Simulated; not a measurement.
**AlV3 (Fm-3m): from the first guess to the electronic structure**

What volume does AlV3 (Fm-3m) take, and is it a metal or an insulator at this level? The pressure is brought towards zero step by step, and the electronic structure follows.

Method: DFT PBE, scalar-relativistic, plane waves, PAW.

These runs use a low cutoff (300 eV) and a coarse mesh on purpose, to show what cheap settings give: their numbers aren't properties of the material.

**The experiment to reproduce.**

From “Antiferromagnetic phase of the gapless semiconductor V3Al”, 2015, arxiv:1502.07318, for a bulk crystal of AlV3: lattice constant a 6.144 ± 0.012 Å.

The runs below are set against these values where they give the same quantity.

## Step 1: The starting structure

The structure is cubic, space group Fm-3m (No. 225). Conventional cell: a = 6.144 Å, b = 6.144 Å, c = 6.144 Å, α = 90.00°, β = 90.00°, γ = 90.00°. V (site symmetry -43m) has 4 V at 2.66 Å and 4 Al at 2.66 Å as nearest neighbours. V (site symmetry m-3m) has 8 V at 2.66 Å as nearest neighbours. Al (site symmetry m-3m) has 8 V at 2.66 Å as nearest neighbours.

Structure file:

```cif
data_structure
_symmetry_space_group_name_H-M 'Fm-3m'
_symmetry_Int_Tables_number 225
_cell_length_a 6.1440
_cell_length_b 6.1440
_cell_length_c 6.1440
_cell_angle_alpha 90.000
_cell_angle_beta 90.000
_cell_angle_gamma 90.000
_cell_volume 231.93
loop_
_atom_site_label
_atom_site_type_symbol
_atom_site_symmetry_multiplicity
_atom_site_Wyckoff_symbol
_atom_site_fract_x
_atom_site_fract_y
_atom_site_fract_z
_atom_site_occupancy
V1 V 8 c 0.25000 0.25000 0.75000 1
V2 V 4 a 0.00000 0.00000 0.00000 1
Al1 Al 4 b 0.50000 0.00000 0.00000 1
```

Starting moments: V 1.00 μB.

## Step 2: The first run

input.yaml

```yaml
crystal:
  lattice:
    - [0.0, 3.072, 3.072]
    - [3.072, 0.0, 3.072]
    - [3.072, 3.072, 0.0]
  atoms:
    - { symbol: V, position: [0.75, 0.75, 0.75], spin: 1.0 }
    - { symbol: V, position: [0.25, 0.25, 0.25], spin: 1.0 }
    - { symbol: V, position: [0.0, 0.0, 0.0], spin: 1.0 }
    - { symbol: Al, position: [0.5, 0.5, 0.5] }
basis:
  ecutwfc: 300
  ecutrho_ratio: 4
kpoints:
  mp_grid: { grid: [6, 6, 6] }
hamiltonian:
  xc: pbe
scf:
  occupations: { method: gaussian, width: 0.05 }
output:
  forces: true
  stress: true
  eigenvalues: true
  populations: true
magnetization:
  spin_polarized: true
```

On the command line:

```bash
dft run input.yaml --threads 2 --pin off --max-ram 5120MiB --backend cpu --events-out ev --progress --plain --runs-dir out
```

The program printed, cut to the lines that bear on the results:

```text
Warning: basis.ecutwfc = 300 eV is below the records' recommended 420 eV, and the density's cutoff is lower with it unless basis.ecutrho_ratio is high enough to keep the records' density cutoff: compare with a run at a higher cutoff
Warning: basis.ecutrho_ratio = 4 (ecutrho = 1200 eV) is below the records' recommended 1680 eV
Warning: RAYON_NUM_THREADS=2 ignored (pool sized by the plan → 2); use --threads N
[...]
Pseudopotentials: kind: paw
Pseudopotential: V, paw, valence charge 13, recommended cutoff 420 eV (normal), V.paw
Pseudopotential: Al, paw, valence charge 3, recommended cutoff 420 eV (normal), Al.paw
Functional definition: PBE
[...]
Crystal: 4 atoms, lattice volume = 57.982 Å³
Basis set: ecut = 300 eV, 701 PW (Γ), exchange–correlation on 50×50×50 points (8 copies of the dense FFT grid, shifted against one another)
Bands: 27, of which v1, the nominal top of the filled ones, is band 21 counted from 1 (20 counted from 0)
Symmetry: 48 space group operations
Space group: Fm-3m (ITA 225), of the structure as read, at distance tolerance 3.9e-5 Å
Magnetic group: BNS 225.116 (UNI 1618), of the structure as read, at distance tolerance 3.9e-5 Å
k-points: 16 of 216
[...]
Starting moments: Σ|m| = 3 μB on 3 of 4 sites
[...]
SCF iter   1: F=—  HF=-9276.049968 eV  |F-HF|=—  |Δ(HF+E_count)|=         —  Δρ=9.14e-2 (↑9.14e-2 ↓3.60e-2)  dr2=3.31e0  dr2_m=1.71e0  M=0.069 μB ∫|m|=0.355 μB  β_m=0.30  ethr=3.10e-3  ⟨swp⟩=4.7  Hψ=3033  notcnv=0
[...]
Starting moments: Σ|m| = 3 μB on 3 of 4 sites; this step starts from the density that it was given
[...]
Starting moments: Σ|m| = 9 μB on 3 of 4 sites
[...]
SCF iter  26: F=-9274.507403 eV  HF=-9274.507403 eV  |F-HF|=2.11e-10  |Δ(HF+E_count)|=  6.95e-10  Δρ=2.81e-7 (↑2.68e-7 ↓2.81e-7)  dr2=2.21e-10  dr2_m=2.47e-12  M=-0.000 μB ∫|m|=0.000 μB  ethr=3.93e-12  ⟨swp⟩=1.0  Hψ=2536  notcnv=0
[...]
WARN: the starting moments were not kept: 1 of 3 ended reversed and 1 kept their direction, counting a site from 0.1 of the cell's largest site moment. The largest reversed, site 1 (counted from 0, in the order of the report's site_moments_mub), started with +1.0 μB and closes at -1.4e0 [...]
SCF converged after 2 iterations
Magnetization: 0.0000 μB (21.0000 up, 21.0000 down)
Absolute magnetization: 3.6318 μB (∫|ρ↑−ρ↓|, with the PAW one-centre terms)
Spin contamination: 1.2307 ħ² per cell (⟨S²⟩ above its minimum at these occupations)
Per-site moments (μB) at R_I (Å): [(1.4021422768820748, 1.0974273916756405), (-1.4021419201349166, 1.0974273916756407), (-2.901315069413609e-7, 1.0974273916756405), (-6.976913099062235e-9, 1.0974273916756407)]
Free energy (F): -9274.675201 eV
[...]
E sigma→0 (E₀):  -9274.675201 eV
Fermi energy:    13.653293 eV
[...]
--- Forces (eV/Å), atoms counted from 1 ---
  atom   1  V     -0.00000000     0.00000000    -0.00000000
  atom   2  V      0.00000000    -0.00000000     0.00000000
  atom   3  V     -0.00000000     0.00000000     0.00000000
  atom   4  Al     0.00000000     0.00000000    -0.00000000
[...]
--- Stress (GPa, compression-positive) ---
       -3.512093       0.000000      -0.000000
        0.000000      -3.512093       0.000000
       -0.000000       0.000000      -3.512093
  P = ⅓ Tr σ = -3.5121 GPa (-35.121 kbar)
--- Band table (eV; the first three rows and the last of 32) ---
[...]
--- Löwdin populations: 4 sites ---
  site symbol       q [e]    m [muB]
     0      V     12.5172     1.6976
     1      V     12.5172    -1.6976
     2      V     12.7057    -0.0000
     3     Al      3.8663    -0.0000
  spilling = 0.009371 (of n_electrons = 42.000000)
```

It took 16 s on 2 threads of Arm Neoverse V1, shared host; peak memory 0.37 GiB.

Result: volume 14.496 Å³/atom, pressure -3.51 GPa, mesh gap 0.47 eV, moments in the atoms' spheres V 1.40, -1.40 μB.

## Step 3: Next volume: 14.156 Å³/atom

input.yaml

```yaml
crystal:
  lattice:
    - [0.0, 3.0478345158, 3.0478345158]
    - [3.0478345158, 0.0, 3.0478345158]
    - [3.0478345158, 3.0478345158, 0.0]
  atoms:
    - { symbol: V, position: [0.75, 0.75, 0.75], spin: 1.54 }
    - { symbol: V, position: [0.25, 0.25, 0.25], spin: -1.54 }
    - { symbol: V, position: [0.0, 0.0, 0.0], spin: 0.05 }
    - { symbol: Al, position: [0.5, 0.5, 0.5] }
basis:
  ecutwfc: 300
  ecutrho_ratio: 4
kpoints:
  mp_grid: { grid: [6, 6, 6] }
hamiltonian:
  xc: pbe
scf:
  occupations: { method: gaussian, width: 0.05 }
output:
  forces: true
  stress: true
  eigenvalues: true
  populations: true
magnetization:
  spin_polarized: true
```

On the command line:

```bash
dft run input.yaml --threads 2 --pin off --max-ram 5120MiB --backend cpu --events-out ev --progress --plain --runs-dir out
```

The program printed, cut to the lines that bear on the results:

```text
Warning: basis.ecutwfc = 300 eV is below the records' recommended 420 eV, and the density's cutoff is lower with it unless basis.ecutrho_ratio is high enough to keep the records' density cutoff: compare with a run at a higher cutoff
Warning: basis.ecutrho_ratio = 4 (ecutrho = 1200 eV) is below the records' recommended 1680 eV
Warning: RAYON_NUM_THREADS=2 ignored (pool sized by the plan → 2); use --threads N
[...]
[... 4 set-up lines as earlier in the session ...]
[...]
Crystal: 4 atoms, lattice volume = 56.624 Å³
Basis set: ecut = 300 eV, 645 PW (Γ), exchange–correlation on 50×50×50 points (8 copies of the dense FFT grid, shifted against one another)
Bands: 28, of which v1, the nominal top of the filled ones, is band 21 counted from 1 (20 counted from 0)
Symmetry: 24 space group operations
Space group: F-43m (ITA 216), of the structure as read, at distance tolerance 3.8e-5 Å
[...]
Spin contamination: 1.1384 ħ² per cell (⟨S²⟩ above its minimum at these occupations)
Per-site moments (μB) at R_I (Å): [(1.327958268873139, 1.0887946233507104), (-1.327955020811436, 1.0887946233507104), (-4.533155221378052e-6, 1.0887946233507104), (2.7647292602121697e-7, 1.0887946233507104)]
Free energy (F): -9274.701354 eV
[...]
E sigma→0 (E₀):  -9274.701354 eV
Fermi energy:    14.042321 eV
[...]
--- Forces (eV/Å), atoms counted from 1 ---
  atom   1  V     -0.00000000     0.00000000     0.00000000
  atom   2  V      0.00000000    -0.00000000     0.00000000
  atom   3  V      0.00000000    -0.00000000     0.00000000
  atom   4  Al    -0.00000000     0.00000000    -0.00000000
[...]
--- Stress (GPa, compression-positive) ---
       -0.087178      -0.000000      -0.000000
       -0.000000      -0.087178      -0.000000
       -0.000000      -0.000000      -0.087178
  P = ⅓ Tr σ = -0.0872 GPa (-0.872 kbar)
--- Band table (eV; the first three rows and the last of 32) ---
[...]
--- Löwdin populations: 4 sites ---
  site symbol       q [e]    m [muB]
     0      V     12.5246     1.6129
     1      V     12.5246    -1.6129
     2      V     12.7124    -0.0000
     3     Al      3.8507     0.0000
  spilling = 0.009233 (of n_electrons = 42.000000)
```

Run time: 3.8 s. Hardware: 2 threads of Arm Neoverse V1, shared host; peak memory 0.37 GiB.

In short: volume 14.156 Å³/atom, pressure -0.09 GPa, gap on the mesh 0.45 eV, moments in the atoms' spheres V 1.33, -1.33 μB.

## Step 4: The cell, before and after

How the cell compares, before and after:

| cell as typed | before | after | change |
| --- | --- | --- | --- |
| a (Å) | 4.344 | 4.310 | -0.8 % |
| b (Å) | 4.344 | 4.310 | -0.8 % |
| c (Å) | 4.344 | 4.310 | -0.8 % |
| volume (Å³/atom) | 14.496 | 14.156 | -2.3 % |
| shortest distance (Å) | 2.660 | 2.640 | -0.8 % |
| space group | Fm-3m | Fm-3m | same |

[end of part 1 of 2]
